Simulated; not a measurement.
**ClFGeH4OSi: single points with varied inputs**

How do the results and run time of ClFGeH4OSi respond when the settings are drawn wide?

Computed with an electronic-structure code, Gaussian basis. Level: the settings change from run to run.

### 1 The relaxed structure

An earlier PBE0-D4 in a triple-zeta def2 set relaxation fixed the geometry.

9 atoms, charge 0, spin multiplicity 1.

Atoms are counted from 1 here; the program's logs count them from 0.

Bond lengths: F1–Ge2 1.724 Å, Ge2–Cl3 2.125 Å, Ge2–O4 1.736 Å, Ge2–H6 1.520 Å, O4–Si5 1.651 Å, Si5–H7 1.483 Å, Si5–H8 1.485 Å, Si5–H9 1.482 Å. Angles: F1–Ge2–Cl3 106.0°, F1–Ge2–O4 107.2°, F1–Ge2–H6 109.8°, Cl3–Ge2–O4 109.9°, Cl3–Ge2–H6 112.8°, O4–Ge2–H6 110.9°, Ge2–O4–Si5 136.5°, O4–Si5–H7 109.4°, O4–Si5–H8 110.4°, O4–Si5–H9 107.6°, H7–Si5–H8 109.6°, H7–Si5–H9 109.8°, H8–Si5–H9 110.0°.

### 2 wB97X/STO-3G

in.yaml

```yaml
crystal:
  periodic: [false, false, false]
  atoms:
    - {symbol: F, position_ang: [0.024272, 1.261609, -2.044118]}
    - {symbol: Ge, position_ang: [-1.010984, 0.186870, -1.181458]}
    - {symbol: Cl, position_ang: [-0.669127, -1.742573, -2.003898]}
    - {symbol: O, position_ang: [-0.513087, 0.217745, 0.480999]}
    - {symbol: Si, position_ang: [0.876109, -0.085387, 1.320500]}
    - {symbol: H, position_ang: [-2.455265, 0.639014, -1.323016]}
    - {symbol: H, position_ang: [1.562487, 1.196067, 1.615963]}
    - {symbol: H, position_ang: [1.777159, -0.963283, 0.531053]}
    - {symbol: H, position_ang: [0.496835, -0.756263, 2.586874]}
basis:
  gaussian: {orbitals: STO-3G}
hamiltonian: {xc: {name: wB97X}}
```

The run is started by

```
$ dft run in.yaml --threads 4 --pin off --events-out ev --progress --plain --max-ram 10444MiB
```

The log of the run:

```text
Functional definition: wB97X
  name "wB97X"
  cite "Chai & Head-Gordon, J. Chem. Phys. 128, 084106 (2008) doi:10.1063/1.2834918"
  cite "Becke, J. Chem. Phys. 107, 8554 (1997) doi:10.1063/1.475007"
  parameter omega = 0.3/bohr
  parameter cx = 0.157706
  parameter cx1 = 0.726479
  parameter cx2 = 1.04760
  parameter cx3 = -5.70635
  parameter cx4 = 13.2794
  parameter css1 = -4.33879
  parameter css2 = 18.2308
  parameter css3 = -31.7430
  parameter css4 = 17.2901
  parameter cos1 = 2.37031
  parameter cos2 = -11.3995
  parameter cos3 = 6.58405
  parameter cos4 = -3.78132
  # The coefficients of nought are those of the uniform gas.
  exchange = spin_sum(e_x_unif_sr(omega)*poly(b97_u_x, 1 - cx, cx1, cx2, cx3, cx4)) + cx*exact_x_sr(omega)
      + exact_x_lr(omega)
  correlation = spin_sum(e_c_pw_same_spin*poly(b97_u_same, 1, css1, css2, css3, css4))
      + integral(e_c_pw_opposite_spin*poly(b97_u_opposite, 1, cos1, cos2, cos3, cos4))
579 factors; integrals over basis functions are off by at most 3.6e-5 eV
192 factors; integrals over basis functions are off by at most 1.4e-6 eV
mean field evaluation 1: about -80799.9150 eV, gradient 2.9e1 eV
mean field evaluation 2: about -80802.6967 eV, gradient 1.6e1 eV
mean field evaluation 4: about -80803.5051 eV, gradient 8.5e-1 eV
mean field evaluation 8: about -80803.4829 eV, gradient 8.2e-3 eV
mean field -80803.48286452 eV, -2969.4732247031 hartree, gradient 8.3e-5 eV, S^2 0.000000; 0 other end points of the search recorded, 0 dependent functions left out
reference -80803.48284464 eV, -2969.4732239726 hartree; 42, 42 occupied and 8, 8 virtual orbitals, 579 factors
Total energy: -80803.48284464 eV, -2969.4732239726 hartree
```

It took 1.4 s on 4 threads of Arm Neoverse V1, shared host; peak memory 0.47 GiB.

### 3 r2SCAN0/aug-pcseg-2

Set apart from the defaults: D4 dispersion.

Changes to in.yaml since step 2:

```diff
@@ -13,3 +13,4 @@
 basis:
-  gaussian: {orbitals: STO-3G}
-hamiltonian: {xc: {name: wB97X}}
+  gaussian: {orbitals: aug-pcseg-2}
+hamiltonian: {xc: {name: r2SCAN0}, dispersion: d4}
+output: {forces: true}
```

Same command.

The log of the run, cut to the lines that bear on the results:

```text
Functional definition: r2SCAN0
  name "r2SCAN0"
  cite "Bursch, Neugebauer, Ehlert & Grimme, J. Chem. Phys. 156, 134105 (2022) doi:10.1063/5.0086040"
  cite "Furness, Kaplan, Ning, Perdew & Sun, J. Phys. Chem. Lett. 11, 8208 (2020) doi:10.1021/acs.jpclett.0c02405"
  cite "Furness, Kaplan, Ning, Perdew & Sun, J. Phys. Chem. Lett. 11, 9248 (2020) doi:10.1021/acs.jpclett.0c03077"
  parent r2scan
[...]
1804 factors; their error is unknown
[...]
mean field -81750.19853200 eV, -3004.2643837763 hartree, gradient 3.0e-5 eV, S^2 0.000000; 0 other end points of the search recorded, 0 dependent functions left out
[...]
reference -81750.19855304 eV, -3004.2643845493 hartree; 42, 42 occupied and 301, 301 virtual orbitals, 1804 factors
Total energy: -81750.26622680 eV, -3004.2668715141 hartree
Atom 0 at     0.024272     1.261609    -2.044118 Å, force    -0.239713    -0.276080     0.222593 eV/Å
Atom 1 at    -1.010984     0.186870    -1.181458 Å, force     0.140826     0.179955     0.070395 eV/Å
Atom 2 at    -0.669127    -1.742573    -2.003898 Å, force    -0.014784     0.157812     0.063514 eV/Å
Atom 3 at    -0.513087     0.217745     0.480999 Å, force     0.170702    -0.062078    -0.224797 eV/Å
Atom 4 at     0.876109    -0.085387     1.320500 Å, force    -0.139534     0.033311    -0.051828 eV/Å
Atom 5 at    -2.455265     0.639014    -1.323016 Å, force     0.193323    -0.057629     0.006724 eV/Å
Atom 6 at     1.562487     1.196067     1.615963 Å, force    -0.065975    -0.126397    -0.030006 eV/Å
Atom 7 at     1.777159    -0.963283     0.531053 Å, force    -0.089678     0.085887     0.067882 eV/Å
Atom 8 at     0.496835    -0.756263     2.586874 Å, force     0.044832     0.065219    -0.124478 eV/Å
Dipole moment:    -0.258494    -0.011872     0.176369 e Å
```

It took 17 s on 4 threads of Arm Neoverse V1, shared host; peak memory 1.6 GiB.

Largest force 0.428 eV/Å, dipole 1.50 D.

### 4 r2SCANh/def2-TZVPD

Changes to in.yaml since step 3:

```diff
@@ -13,4 +13,4 @@
 basis:
-  gaussian: {orbitals: aug-pcseg-2}
-hamiltonian: {xc: {name: r2SCAN0}, dispersion: d4}
+  gaussian: {orbitals: def2-TZVPD}
+hamiltonian: {xc: {name: r2SCANh}}
 output: {forces: true}
```

The command is unchanged.

The log of the run, cut to the lines that bear on the results:

```text
Functional definition: r2SCANh
  name "r2SCANh"
  cite "Bursch, Neugebauer, Ehlert & Grimme, J. Chem. Phys. 156, 134105 (2022) doi:10.1063/5.0086040"
  cite "Furness, Kaplan, Ning, Perdew & Sun, J. Phys. Chem. Lett. 11, 8208 (2020) doi:10.1021/acs.jpclett.0c02405"
  cite "Furness, Kaplan, Ning, Perdew & Sun, J. Phys. Chem. Lett. 11, 9248 (2020) doi:10.1021/acs.jpclett.0c03077"
  parent r2scan
[...]
1546 factors; their error is unknown
[...]
mean field -81750.04013722 eV, -3004.2585628755 hartree, gradient 1.6e-5 eV, S^2 0.000000; 0 other end points of the search recorded, 0 dependent functions left out
[...]
reference -81750.04015950 eV, -3004.2585636942 hartree; 42, 42 occupied and 217, 217 virtual orbitals, 1546 factors
Total energy: -81750.04015950 eV, -3004.2585636942 hartree
Atom 0 at     0.024272     1.261609    -2.044118 Å, force    -0.065146    -0.079602     0.065538 eV/Å
Atom 1 at    -1.010984     0.186870    -1.181458 Å, force     0.009064     0.058020     0.021911 eV/Å
Atom 2 at    -0.669127    -1.742573    -2.003898 Å, force    -0.001313     0.033786     0.007291 eV/Å
Atom 3 at    -0.513087     0.217745     0.480999 Å, force     0.028922    -0.005777    -0.060224 eV/Å
Atom 4 at     0.876109    -0.085387     1.320500 Å, force    -0.010633     0.002220    -0.004152 eV/Å
Atom 5 at    -2.455265     0.639014    -1.323016 Å, force     0.086816    -0.021317     0.006926 eV/Å
Atom 6 at     1.562487     1.196067     1.615963 Å, force    -0.030646    -0.057440    -0.011966 eV/Å
Atom 7 at     1.777159    -0.963283     0.531053 Å, force    -0.037758     0.038590     0.031644 eV/Å
Atom 8 at     0.496835    -0.756263     2.586874 Å, force     0.020692     0.031520    -0.056969 eV/Å
Dipole moment:    -0.253524    -0.008337     0.172996 e Å
```

Wall time 10 s (4 threads of Arm Neoverse V1, shared host); peak memory 0.99 GiB.

Largest force 0.122 eV/Å, dipole 1.47 D.

### 5 wB97/def2-SVPD

This run has atoms shaken by 0.03 Å, the search for lower states set to full.

in.yaml

```yaml
crystal:
  periodic: [false, false, false]
  atoms:
    - {symbol: F, position_ang: [0.117328, 1.263314, -1.989880]}
    - {symbol: Ge, position_ang: [-1.035585, 0.184283, -1.159599]}
    - {symbol: Cl, position_ang: [-0.619912, -1.726465, -1.995007]}
    - {symbol: O, position_ang: [-0.472704, 0.227803, 0.458698]}
    - {symbol: Si, position_ang: [0.868181, -0.096180, 1.332346]}
    - {symbol: H, position_ang: [-2.390724, 0.640357, -1.318709]}
    - {symbol: H, position_ang: [1.570785, 1.157898, 1.709733]}
    - {symbol: H, position_ang: [1.748924, -0.999646, 0.562144]}
    - {symbol: H, position_ang: [0.484954, -0.782131, 2.611635]}
basis:
  gaussian: {orbitals: def2-SVPD}
hamiltonian: {xc: {name: wB97}}
scf: {lower_state_search: full}
```

Same command.

The log of the run, cut to the lines that bear on the results:

```text
Functional definition: wB97
  name "wB97"
  cite "Chai & Head-Gordon, J. Chem. Phys. 128, 084106 (2008) doi:10.1063/1.2834918"
  cite "Becke, J. Chem. Phys. 107, 8554 (1997) doi:10.1063/1.475007"
[...]
  # The coefficients of nought are those of the uniform gas.
[...]
      + integral(e_c_pw_opposite_spin*poly(b97_u_opposite, 1, cos1, cos2, cos3, cos4))
1539 factors; their error is unknown
674 factors; integrals over basis functions are off by at most 3.9e-5 eV
[...]
mean field -81737.79305954 eV, -3003.8084910721 hartree, gradient 4.5e-5 eV, S^2 0.000000; 0 other end points of the search recorded, 0 dependent functions left out
reference -81737.79304439 eV, -3003.8084905153 hartree; 42, 42 occupied and 125, 125 virtual orbitals, 1539 factors
Total energy: -81737.79304439 eV, -3003.8084905153 hartree
```

Wall time 6 s (4 threads of Arm Neoverse V1, shared host); peak memory 0.47 GiB.

### 6 wPBEh/def2-mTZVP

Set apart from the defaults: charge -1, multiplicity 2.

in.yaml

```yaml
crystal:
  periodic: [false, false, false]
  atoms:
    - {symbol: F, position_ang: [0.024272, 1.261609, -2.044118]}
    - {symbol: Ge, position_ang: [-1.010984, 0.186870, -1.181458]}
    - {symbol: Cl, position_ang: [-0.669127, -1.742573, -2.003898]}
    - {symbol: O, position_ang: [-0.513087, 0.217745, 0.480999]}
    - {symbol: Si, position_ang: [0.876109, -0.085387, 1.320500]}
    - {symbol: H, position_ang: [-2.455265, 0.639014, -1.323016]}
    - {symbol: H, position_ang: [1.562487, 1.196067, 1.615963]}
    - {symbol: H, position_ang: [1.777159, -0.963283, 0.531053]}
    - {symbol: H, position_ang: [0.496835, -0.756263, 2.586874]}
basis:
  gaussian: {orbitals: def2-mTZVP}
total_charge: -1
magnetization: {spin_polarized: true, initial_magnetization: 1}
hamiltonian: {xc: {name: wPBEh}}
output: {forces: true}
```

The command is unchanged.

The log of the run, cut to the lines that bear on the results:

```text
Functional definition: wPBEh
  name "wPBEh"
  cite "Heyd, Scuseria & Ernzerhof, J. Chem. Phys. 118, 8207 (2003) doi:10.1063/1.1564060"
  cite "Krukau, Vydrov, Izmaylov & Scuseria, J. Chem. Phys. 125, 224106 (2006) doi:10.1063/1.2404663"
  cite "Heyd & Scuseria, J. Chem. Phys. 120, 7274 (2004) doi:10.1063/1.1668634"
  cite "Ernzerhof & Perdew, J. Chem. Phys. 109, 3313 (1998) doi:10.1063/1.476928"
  cite "Perdew, Burke & Ernzerhof, Phys. Rev. Lett. 77, 3865 (1996) doi:10.1103/PhysRevLett.77.3865"
  parent pbe
[...]
1208 factors; integrals over basis functions are off by at most 7.1e-4 eV
125 factors; integrals over basis functions are off by at most 4.1e-7 eV
[...]
mean field -81734.38247523 eV, -3003.6831544104 hartree, gradient 4.0e-5 eV, S^2 0.752338; 4 other end points of the search recorded, 0 dependent functions left out
[...]
reference -81734.38252139 eV, -3003.6831561067 hartree; 43, 42 occupied and 92, 93 virtual orbitals, 1208 factors
Total energy: -81734.38252139 eV, -3003.6831561067 hartree
Atom 0 at     0.024272     1.261609    -2.044118 Å, force     0.934769     1.497282    -1.233477 eV/Å
Atom 1 at    -1.010984     0.186870    -1.181458 Å, force    -0.059079     0.205930     0.869841 eV/Å
Atom 2 at    -0.669127    -1.742573    -2.003898 Å, force     0.237742    -2.801418    -1.565039 eV/Å
Atom 3 at    -0.513087     0.217745     0.480999 Å, force    -0.197347     0.377731     1.717165 eV/Å
Atom 4 at     0.876109    -0.085387     1.320500 Å, force     0.267492     0.093216     0.332646 eV/Å
Atom 5 at    -2.455265     0.639014    -1.323016 Å, force    -1.612942     0.712214    -0.406688 eV/Å
Atom 6 at     1.562487     1.196067     1.615963 Å, force     0.240836     0.088457     0.165675 eV/Å
Atom 7 at     1.777159    -0.963283     0.531053 Å, force     0.107031    -0.088327    -0.104269 eV/Å
Atom 8 at     0.496835    -0.756263     2.586874 Å, force     0.081499    -0.085085     0.224146 eV/Å
Dipole moment:    -0.460942     0.040657    -0.425654 e Å
```

Wall time 7.5 s (4 threads of Arm Neoverse V1, shared host); peak memory 0.53 GiB.

Largest force 3.218 eV/Å, ⟨S²⟩ 0.752.

(Part 1 of 2 ends here.)
